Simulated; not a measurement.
# CrBr3Cl: one candidate of a structure search, part 3 of 3

Where does this trial cell of CrBr3Cl go when cell and atoms are let free?

DFT PBE, scalar-relativistic, plane waves, PAW. The steps go on from the part before.

## 5. Relaxation repeated from the relaxed cell

The input, input.yaml:

```yaml
crystal:
  lattice:
    - [5.3735415657, 0.0, 0.0]
    - [0.0, 5.3735415657, 0.0]
    - [0.0, 0.0, 5.3735415657]
  atoms:
    - { symbol: Cr, position: [0.0, 0.0, 0.0], spin: 5.12 }
    - { symbol: Br, position: [0.5, 0.5, 0.0] }
    - { symbol: Br, position: [0.0, 0.5, 0.5] }
    - { symbol: Br, position: [0.5, 0.0, 0.5] }
    - { symbol: Cl, position: [0.5, 0.5, 0.5], spin: -0.2 }
basis:
  ecutwfc: 420
kpoints:
  mp_grid: { grid: [8, 8, 8] }
hamiltonian:
  xc: pbe
scf:
  occupations: { method: gaussian, width: 0.1 }
output:
  forces: true
  stress: true
  eigenvalues: true
  populations: true
magnetization:
  spin_polarized: true
relax:
  adjacent_minimum: "off"
  f_tol: 0.01
  max_steps: 80
  cell: { stress_tol: 0.05 }
```

Launch:

```
$ dft run input.yaml --threads 1 --pin off --max-ram 2048MiB --backend cpu --events-out ev --progress --plain --runs-dir out
```

Log:

```text
Warning: RAYON_NUM_THREADS=1 ignored (pool sized by the plan → 1); use --threads N
Engine: dft, aarch64-unknown-linux-gnu
Pseudopotentials: kind: paw
Pseudopotential: Cr, paw, valence charge 14, recommended cutoff 420 eV (normal), Cr.paw
Pseudopotential: Br, paw, valence charge 7, recommended cutoff 420 eV (normal), Br.paw
Pseudopotential: Cl, paw, valence charge 7, recommended cutoff 420 eV (normal), Cl.paw
Functional definition: PBE
  parameter kappa = 0.804
  parameter beta = 0.06672455060314922
  exchange = pbe_x(kappa = kappa, mu = beta*pi^2/3)
  correlation = pbe_c(beta = beta)
Crystal: 5 atoms, lattice volume = 155.161 Å³
Basis set: ecut = 420 eV, 2969 PW (Γ), exchange–correlation on 72×72×72 points (8 copies of the dense FFT grid, shifted against one another)
Bands: 29, of which v1, the nominal top of the filled ones, is band 21 counted from 1 (20 counted from 0)
Symmetry: 48 space group operations
Space group: Pm-3m (ITA 221), of the structure as read, at distance tolerance 5.4e-5 Å
Magnetic group: BNS 221.92 (UNI 1594), of the structure as read, at distance tolerance 5.4e-5 Å
k-points: 35 of 512
Non-local potential: Cr, projectors of the file, l = 0: 3, l = 1: 2, l = 2: 3, l = 3: 1
Non-local potential: Br, projectors of the file, l = 0: 2, l = 1: 2, l = 2: 2
Non-local potential: Cl, projectors of the file, l = 0: 2, l = 1: 2, l = 2: 2
PAW form: soft (Blöchl's): semilocal exchange-correlation on the pseudo side does not see the compensation charge
PAW one-centre angular grid: Cr, 590 points (default); XC on 64 Gauss nodes
PAW one-centre angular grid: Br, 110 points (default); XC on 64 Gauss nodes
PAW one-centre angular grid: Cl, 110 points (default); XC on 64 Gauss nodes
Initial density: superposition of atomic densities (chi_scale 0.1, normalization cell, long waves kept (reshape's long-wave potential 0.12 eV rms))
Starting moments: Σ|m| = 5.32 μB on 2 of 5 sites
Initial wavefunctions: pseudopotential atomic-orbital guess
Functional: x = pbe(κ = 0.804, μ = 0.2195149727645171), c = pbe(β = 0.06672455060314922)
SCF iter   1: F=—  HF=-12807.384813 eV  |F-HF|=—  |Δ(HF+E_count)|=         —  Δρ=5.60e-2 (↑5.60e-2 ↓2.45e-2)  dr2=1.63e1  dr2_m=6.25e-1  M=5.748 μB ∫|m|=5.836 μB  β_m=0.30  ethr=3.10e-3  ⟨swp⟩=6.7  Hψ=8992  notcnv=0
Mixer restart at iter 1: flushing history
preconditioner: auto → Kerker (q_TF=auto, 2.194 Å⁻¹)  [metal: Δε(μ)=0.052 eV  Ē_g=7.661 eV  σ=0.100 eV  W_gap=0.27  n_scr=26 (ndim 8)  ℏωp=17.4 eV  f_vac=0.008  D(μ)=1.87/eV (n_scr^D=6)]
spin=Collinear: Kerker preconditioning applied to the charge; magnetization (m = ρ↑ − ρ↓) channel mixes plain (no charge-response kernel on spin).
SCF iter   2: F=—  HF=-12805.149766 eV  |F-HF|=—  |Δ(HF+E_count)|=    2.24e0  Δρ=2.60e-2 (↑2.60e-2 ↓1.53e-2)  dr2=6.41e0  dr2_m=8.90e-2  M=5.255 μB ∫|m|=5.597 μB  β_m=0.45  ethr=3.10e-3  ⟨swp⟩=3.0  Hψ=4925  notcnv=0  defer=55
SCF iter   3: F=—  HF=-12803.829241 eV  |F-HF|=—  |Δ(HF+E_count)|=    1.32e0  Δρ=8.00e-3 (↑8.00e-3 ↓7.06e-3)  dr2=6.53e-1  dr2_m=2.67e-2  M=4.689 μB ∫|m|=5.430 μB  β_m=0.63  ethr=3.10e-3  ⟨swp⟩=3.4  Hψ=4444  notcnv=0  defer=55
SCF iter   4: F=—  HF=-12803.701334 eV  |F-HF|=—  |Δ(HF+E_count)|=   1.28e-1  Δρ=8.93e-3 (↑8.93e-3 ↓3.29e-3)  dr2=1.50e-1  dr2_m=2.98e-2  M=4.381 μB ∫|m|=5.290 μB  β_m=0.81  ethr=1.55e-3  ⟨swp⟩=2.4  Hψ=3527  notcnv=0  defer=126
SCF iter   5: F=—  HF=-12803.841531 eV  |F-HF|=—  |Δ(HF+E_count)|=         —  Δρ=3.23e-3 (↑3.23e-3 ↓1.41e-3)  dr2=1.16e-2  dr2_m=5.25e-3  M=4.276 μB ∫|m|=5.375 μB  β_m=0.81  ethr=3.57e-4  ⟨swp⟩=2.3  Hψ=3892  notcnv=0  defer=126
Mixer restart at iter 5: flushing history
SCF iter   6: F=—  HF=-12803.850151 eV  |F-HF|=—  |Δ(HF+E_count)|=   8.62e-3  Δρ=1.89e-3 (↑1.89e-3 ↓5.73e-4)  dr2=1.15e-2  dr2_m=9.40e-4  M=4.267 μB ∫|m|=5.335 μB  β_m=0.70  ethr=2.76e-5  ⟨swp⟩=2.0  Hψ=4091  notcnv=0  defer=125
SCF iter   7: F=—  HF=-12803.848693 eV  |F-HF|=—  |Δ(HF+E_count)|=   1.46e-3  Δρ=1.37e-3 (↑1.37e-3 ↓4.14e-4)  dr2=2.45e-3  dr2_m=7.79e-4  M=4.268 μB ∫|m|=5.386 μB  β_m=0.76  ethr=2.73e-5  ⟨swp⟩=2.0  Hψ=3683  notcnv=0  defer=125
SCF iter   8: F=—  HF=-12803.849984 eV  |F-HF|=—  |Δ(HF+E_count)|=   1.29e-3  Δρ=9.22e-4 (↑9.22e-4 ↓1.84e-4)  dr2=1.52e-3  dr2_m=3.13e-4  M=4.267 μB ∫|m|=5.398 μB  β_m=0.88  ethr=5.83e-6  ⟨swp⟩=2.0  Hψ=2457  notcnv=0  defer=125
SCF iter   9: F=—  HF=-12803.850298 eV  |F-HF|=—  |Δ(HF+E_count)|=   3.14e-4  Δρ=1.57e-4 (↑1.57e-4 ↓6.45e-5)  dr2=9.05e-5  dr2_m=6.89e-6  M=4.265 μB ∫|m|=5.391 μB  β_m=0.94  ethr=3.61e-6  ⟨swp⟩=2.0  Hψ=2382  notcnv=0  defer=125
SCF iter  10: F=—  HF=-12803.850348 eV  |F-HF|=—  |Δ(HF+E_count)|=   4.97e-5  Δρ=1.19e-4 (↑1.19e-4 ↓2.32e-5)  dr2=4.21e-5  dr2_m=4.31e-6  M=4.265 μB ∫|m|=5.385 μB  β_m=0.97  ethr=2.15e-7  ⟨swp⟩=2.0  Hψ=3276  notcnv=0  defer=126
SCF iter  11: F=—  HF=-12803.850357 eV  |F-HF|=—  |Δ(HF+E_count)|=   9.39e-6  Δρ=1.33e-5 (↑1.33e-5 ↓1.10e-5)  dr2=1.78e-6  dr2_m=1.56e-8  M=4.265 μB ∫|m|=5.388 μB  β_m=0.98  ethr=1.00e-7  ⟨swp⟩=1.6  Hψ=2230  notcnv=0  defer=126
SCF iter  12: F=—  HF=-12803.850359 eV  |F-HF|=—  |Δ(HF+E_count)|=   1.97e-6  Δρ=1.77e-5 (↑1.77e-5 ↓3.62e-6)  dr2=1.19e-6  dr2_m=9.56e-8  M=4.265 μB ∫|m|=5.388 μB  β_m=0.99  ethr=4.23e-9  ⟨swp⟩=2.3  Hψ=3033  notcnv=0  defer=126
SCF iter  13: F=—  HF=-12803.850359 eV  |F-HF|=—  |Δ(HF+E_count)|=   2.42e-7  Δρ=3.28e-6 (↑3.28e-6 ↓1.15e-6)  dr2=6.02e-8  dr2_m=2.88e-9  M=4.265 μB ∫|m|=5.388 μB  β_m=1.00  ethr=2.83e-9  ⟨swp⟩=2.0  Hψ=2387  notcnv=0  defer=126
SCF iter  14: F=-12803.850359 eV  HF=-12803.850359 eV  |F-HF|=1.64e-8  |Δ(HF+E_count)|=   2.50e-8  Δρ=2.23e-6 (↑2.23e-6 ↓2.86e-7)  dr2=1.90e-8  dr2_m=1.63e-9  M=4.265 μB ∫|m|=5.388 μB  ethr=1.43e-10  ⟨swp⟩=8.4  Hψ=9118  notcnv=0
SCF 1 converged in 14 iterations: F = -12803.850359 eV  dr2 = 1.90e-8
relax step   1: F+E_penalty+E_count = -12803.85035935 eV  Δ(F+E_penalty+E_count) = +0.000e0 eV  max|allowed force component| = 4.239e-29 eV/Å  Δτ_max = 0.0000 Å  P = +0.025 GPa  Ω = 155.161 Å³  (14 SCF iters, dr2 threshold 1.00e-7 eV, accepted)
Initial density: handed on by an earlier stage of this run
Starting moments: Σ|m| = 5.32 μB on 2 of 5 sites; this step starts from the density that it was given
Initial wavefunctions: pseudopotential atomic-orbital guess (no wavefunctions were taken with the density)
iter 1 solved again at ethr=1.11e-7 eV; its pass at ethr=3.10e-3 eV (dr2=4.64e-5 eV) is discarded
SCF iter   1: F=—  HF=-12803.850363 eV  |F-HF|=—  |Δ(HF+E_count)|=         —  Δρ=4.66e-7 (↑4.66e-7 ↓2.84e-7)  dr2=2.01e-9  dr2_m=5.14e-11  M=4.265 μB ∫|m|=5.388 μB  β_m=0.65  ethr=1.11e-7  ⟨swp⟩=4.3  Hψ=16127  notcnv=0
eigensolver tolerance schedule: the retry pair's looser diagonalisation over-reported the residual by 23094.44 of it (diagonalisation noise at 4.68 of the residual, at the tolerance the schedule requests for it); recorded, not acted on — ethr = c·dr2/N_el stays at c = 1.0e-1
preconditioner: auto → Kerker (q_TF=auto, 1.818 Å⁻¹)  [metal: Δε(μ)=0.072 eV  Ē_g=8.768 eV  σ=0.100 eV  W_gap=0.38  n_scr=18 (ndim 8)  ℏωp=17.4 eV  f_vac=0.013  D(μ)=6.52/eV (n_scr^D=56)]
spin=Collinear: Kerker preconditioning applied to the charge; magnetization (m = ρ↑ − ρ↓) channel mixes plain (no charge-response kernel on spin).
SCF iter   2: F=—  HF=-12803.850359 eV  |F-HF|=—  |Δ(HF+E_count)|=   3.64e-6  Δρ=2.60e-7 (↑2.60e-7 ↓1.93e-7)  dr2=3.16e-10  dr2_m=2.21e-11  M=4.265 μB ∫|m|=5.388 μB  β_m=0.54  ethr=4.79e-12  ⟨swp⟩=3.9  Hψ=5122  notcnv=0
SCF iter   3: F=—  HF=-12803.850359 eV  |F-HF|=—  |Δ(HF+E_count)|=  5.11e-10  Δρ=1.25e-7 (↑1.25e-7 ↓1.15e-7)  dr2=1.43e-10  dr2_m=3.28e-12  M=4.265 μB ∫|m|=5.388 μB  β_m=0.74  ethr=1.00e-12  ⟨swp⟩=2.0  Hψ=2553  notcnv=0
SCF iter   4: F=—  HF=-12803.850359 eV  |F-HF|=—  |Δ(HF+E_count)|=  3.37e-10  Δρ=1.11e-7 (↑1.11e-7 ↓4.35e-8)  dr2=4.38e-11  dr2_m=2.70e-12  M=4.265 μB ∫|m|=5.388 μB  β_m=0.87  ethr=1.00e-12  ⟨swp⟩=2.0  Hψ=2490  notcnv=0
SCF iter   5: F=—  HF=-12803.850359 eV  |F-HF|=—  |Δ(HF+E_count)|=  5.82e-11  Δρ=6.36e-8 (↑6.36e-8 ↓2.57e-8)  dr2=2.46e-11  dr2_m=7.81e-13  M=4.265 μB ∫|m|=5.388 μB  β_m=0.88  ethr=1.00e-12  ⟨swp⟩=1.5  Hψ=2205  notcnv=0
SCF iter   6: F=—  HF=-12803.850359 eV  |F-HF|=—  |Δ(HF+E_count)|=  7.28e-12  Δρ=3.39e-8 (↑3.39e-8 ↓2.48e-8)  dr2=1.30e-11  dr2_m=1.90e-13  M=4.265 μB ∫|m|=5.388 μB  β_m=0.94  ethr=1.00e-12  ⟨swp⟩=1.0  Hψ=2030  notcnv=0
SCF iter   7: F=—  HF=-12803.850359 eV  |F-HF|=—  |Δ(HF+E_count)|=  3.64e-12  Δρ=2.80e-8 (↑2.80e-8 ↓1.64e-8)  dr2=2.03e-12  dr2_m=1.32e-13  M=4.265 μB ∫|m|=5.388 μB  β_m=0.97  ethr=1.00e-12  ⟨swp⟩=1.0  Hψ=2030  notcnv=0
SCF iter   8: F=—  HF=-12803.850359 eV  |F-HF|=—  |Δ(HF+E_count)|=  1.82e-12  Δρ=1.47e-7 (↑1.47e-7 ↓5.57e-9)  dr2=7.17e-11  dr2_m=7.47e-12  M=4.265 μB ∫|m|=5.388 μB  β_m=0.98  ethr=1.00e-12  ⟨swp⟩=1.0  Hψ=2030  notcnv=0
SCF iter   9: F=—  HF=-12803.850359 eV  |F-HF|=—  |Δ(HF+E_count)|=  1.82e-12  Δρ=3.84e-9 (↑3.84e-9 ↓2.37e-9)  dr2=3.69e-14  dr2_m=2.40e-15  M=4.265 μB ∫|m|=5.388 μB  β_m=0.98  ethr=1.00e-12  ⟨swp⟩=1.0  Hψ=2030  notcnv=0
SCF iter  10: F=-12803.850359 eV  HF=-12803.850359 eV  |F-HF|=7.28e-12  |Δ(HF+E_count)|=  3.64e-12  Δρ=5.23e-8 (↑5.23e-8 ↓1.66e-9)  dr2=8.97e-12  dr2_m=9.54e-13  M=4.265 μB ∫|m|=5.388 μB  ethr=1.00e-12  ⟨swp⟩=1.6  Hψ=4419  notcnv=0
SCF 2 converged in 10 iterations: F = -12803.850359 eV  dr2 = 8.97e-12
relax step   2: F+E_penalty+E_count = -12803.85035937 eV  Δ(F+E_penalty+E_count) = -1.703e-8 eV  max|allowed force component| = 5.091e-29 eV/Å  Δτ_max = 0.0000 Å  P = +0.025 GPa  Ω = 155.161 Å³  stress off target by 2.50e-2 GPa  SCF on the basis re-selected at this cell (its energy is not comparable with the rows above)  (10 SCF iters)
basis re-selected at this cell: Δ(F+E_penalty+E_count) = -1.703e-8 eV, ΔP = +0.000 GPa vs the last step (what re-selecting the basis moved, of the pressure what is left beyond the Pulay correction that the steps carried, after the strain that the cell walked since its last selection, with what the two solves' SCF thresholds leave and, on support functions, any second-order correction that the steps lacked; it is no measure of the basis error at this ecutwfc). This SCF's stress stands 2.50e-2 GPa from its target on what of the cell is left free (relax.cell.stress_tol is 5.00e-2 GPa) and its largest allowed force component is 5.09e-29 eV/Å (relax.f_tol is 1.00e-2 eV/Å): within both
SCF converged after 10 iterations
Magnetization: 4.2651 μB (23.1325 up, 18.8675 down)
Absolute magnetization: 5.3846 μB (∫|ρ↑−ρ↓|, with the PAW one-centre terms)
Spin contamination: 0.5248 ħ² per cell (⟨S²⟩ above its minimum at these occupations)
Per-site moments (μB) at R_I (Å): [(4.656929404298088, 1.567362918038877), (-0.09523632483909783, 1.108292947925625), (-0.09523632483909755, 1.108292947925625), (-0.09523632483909746, 1.108292947925625), (-0.18382846194919297, 1.108292947925625)]
Free energy (F): -12803.850359 eV
Harris-Foulkes:  -12803.850359 eV  (|F-HF|=7.28e-12)
Internal energy: -12803.817735 eV  (E = F + TS)
E sigma→0 (E₀):  -12803.834047 eV
Entropy (-TS):   -0.032624 eV (-6.525 meV/atom)
Fermi energy:    3.392838 eV
--- Per-component energies (eV) ---
  E_band       = -419.491559
  E_kinetic    = 899.183906
  E_local      = -3178.449922  (includes V_loc(G=0)·N_el)
  E_nonlocal   = 330.881472
  E_hartree    = 1206.902187
  E_xc         = -1030.894546
  E_vxc        = -598.476874  (∫ρ·V_xc dr)
  E_paw        = -8604.424928  (= ΣΔE_a)
  E_vpaw       = -286.434905  (= ΣTr[D̂ρ^β])
  E_aug_tail   = 0.000513  (compensation charges beyond the density's cutoff)
  E_ewald      = -2427.016417
  E_smearing   = -0.032624  (= −TS)
  E_closure    = -0.000000  (closes the sum)
  Σ components = -12803.850359   (vs F -12803.850359, Δ=0.00e0)
--- Forces (eV/Å), atoms counted from 1 ---
  atom   1  Cr    -0.00000000    -0.00000000    -0.00000000
  atom   2  Br    -0.00000000    -0.00000000     0.00000000
  atom   3  Br     0.00000000     0.00000000     0.00000000
  atom   4  Br    -0.00000000    -0.00000000     0.00000000
  atom   5  Cl     0.00000000    -0.00000000     0.00000000
  max |Σ_I F_I| component: 6.63e-29 eV/Å
--- Stress (GPa, compression-positive) ---
        0.025014       0.000000       0.000000
        0.000000       0.025014       0.000000
       -0.000000       0.000000       0.025014
  P = ⅓ Tr σ = 0.0250 GPa (0.250 kbar)
--- Band table (eV; the first three rows and the last of 70) ---
  k-point 0 ↑: bands = ["-68.2156", "-39.6690", "-39.6690", "-39.6690", "-13.2980", "-10.6478", "-10.6478", "-9.9046", "-2.6049", "-2.6049", "-2.6049", "1.4846", "1.4846", "1.4846", "1.6446", "1.6446", "1.6446", "3.0357", "3.0357", "3.1224", "3.1224", "3.1224", "3.3375", "4.8194", "4.8194", "4.8194", "9.6928", "9.6928", "9.6928"]
  k-point 1 ↑: bands = ["-68.2156", "-39.6690", "-39.6690", "-39.6690", "-13.2725", "-10.6804", "-10.6470", "-9.9455", "-2.5911", "-2.5911", "-2.3888", "1.3517", "1.4568", "1.4568", "1.5886", "1.6034", "1.6034", "3.0469", "3.0778", "3.1235", "3.1554", "3.1554", "3.5702", "4.4109", "4.8219", "4.8219", "8.9146", "9.3465", "9.3465"]
  k-point 2 ↑: bands = ["-68.2156", "-39.6690", "-39.6690", "-39.6690", "-13.2068", "-10.7750", "-10.6450", "-10.0266", "-2.5569", "-2.5569", "-1.7948", "1.1116", "1.3605", "1.3605", "1.4669", "1.5393", "1.5393", "3.0724", "3.1263", "3.1657", "3.2323", "3.2323", "3.4099", "4.1112", "4.8284", "4.8284", "8.0223", "9.0123", "9.0123"]
  k-point 34 ↓: bands = ["-63.8442", "-35.3476", "-35.3476", "-35.3476", "-12.8124", "-11.0389", "-11.0389", "-11.0389", "-0.1852", "-0.1852", "-0.1852", "0.0777", "0.0777", "0.0777", "1.1523", "1.2944", "1.2944", "2.2899", "2.2899", "2.2899", "5.4008", "6.8041", "6.8041", "6.8041", "7.0727", "7.0727", "10.4740", "10.4740", "10.4740"]
--- Relaxed structure (1 steps of the walk, 1 accepted, 1 SCFs on fresh bases) ---
  F+E_penalty+E_count = -12803.85035937 eV   max|allowed force component| = 5.091e-29 eV/Å   (the final SCF, on the basis selected at the relaxed cell)
  cell:  # Å, volume = 155.1607 Å³
    - [5.3735415657, 0.0, 0.0]
    - [0.0, 5.3735415657, 0.0]
    - [0.0, 0.0, 5.3735415657]
  atoms:
    - { symbol: Cr, position: [0.0, 0.0, 0.0] }
    - { symbol: Br, position: [0.49999999999999994, 0.49999999999999994, 0.0] }
    - { symbol: Br, position: [0.0, 0.49999999999999994, 0.49999999999999994] }
    - { symbol: Br, position: [0.49999999999999994, 0.0, 0.49999999999999994] }
    - { symbol: Cl, position: [0.49999999999999994, 0.49999999999999994, 0.49999999999999994] }
--- Löwdin populations: 5 sites ---
  site symbol       q [e]    m [muB]
     0     Cr     13.1608     4.7927
     1     Br      7.2553    -0.1231
     2     Br      7.2553    -0.1231
     3     Br      7.2553    -0.1231
     4     Cl      6.8929    -0.1851
  spilling = 0.004295 (of n_electrons = 42.000000)
```

Run time: 46 s. Hardware: 1 thread of Arm Neoverse V2, shared host; peak memory 0.55 GiB.

Step by step:

| step | E - E(step 1) (eV/cell) | largest force component (eV/Å) | pressure (GPa) | volume (Å³) |
| --- | --- | --- | --- | --- |
| 1 | 0.0000 | 0.0000 | 0.02 | 155.16 |
| 2 | 0.0000 | 0.0000 | 0.03 | 155.16 |

Step 1 is the start. Step 2 repeats the geometry before it on a plane-wave basis chosen anew for that cell, so its energy need not be comparable with the rows above.

|  | before | after | change |
| --- | --- | --- | --- |
| a (Å) | 5.374 | 5.374 | 0.0 % |
| b (Å) | 5.374 | 5.374 | 0.0 % |
| c (Å) | 5.374 | 5.374 | 0.0 % |
| volume (Å³/atom) | 31.03 | 31.03 | 0.0 % |
| shortest distance (Å) | 2.687 | 2.687 | 0.0 % |
| space group (0.01 Å) | Pm-3m | Pm-3m | same |

Forces and stress were held to the start's 48 operations: a distortion of lower symmetry was not tested.

By site:

```tsv
atom	moment in the atom's sphere (μB)	Löwdin electrons
Cr1	4.66	13.16
Br2	-0.10	7.26
Br3	-0.10	7.26
Br4	-0.10	7.26
Cl5	-0.18	6.89
```

The Löwdin counts miss 0.18 of the 42 electrons, which the atomic orbitals do not span, so they are no charges.

## 6. Results

The summary covers parts 1 to 3. Changes of volume or cell count from the first structure of part 1.

| quantity | value |
| --- | --- |
| symmetry at the end (tolerance 0.05 Å) | space group Pm-3m (No. 221) |
| conventional cell | a = 5.374 Å, b = 5.374 Å, c = 5.374 Å, α = 90.00°, β = 90.00°, γ = 90.00° |
| volume | 31.03 Å³/atom |
| energy over the elements (uncorrected; H, N, O, F and Cl as molecules) | +0.58 eV/atom |
| gap on the mesh | none (metal) |
| total moment | 4.27 μB/cell |

The space group Pm-3m (No. 221) is kept, and the volume per atom grows by 11.2 % from the first guess. The formation energy is positive, so the separate elements lie lower. No finished test with a distortion of lower symmetry is shown, so the end may be a saddle point. Other magnetic orders were not searched.
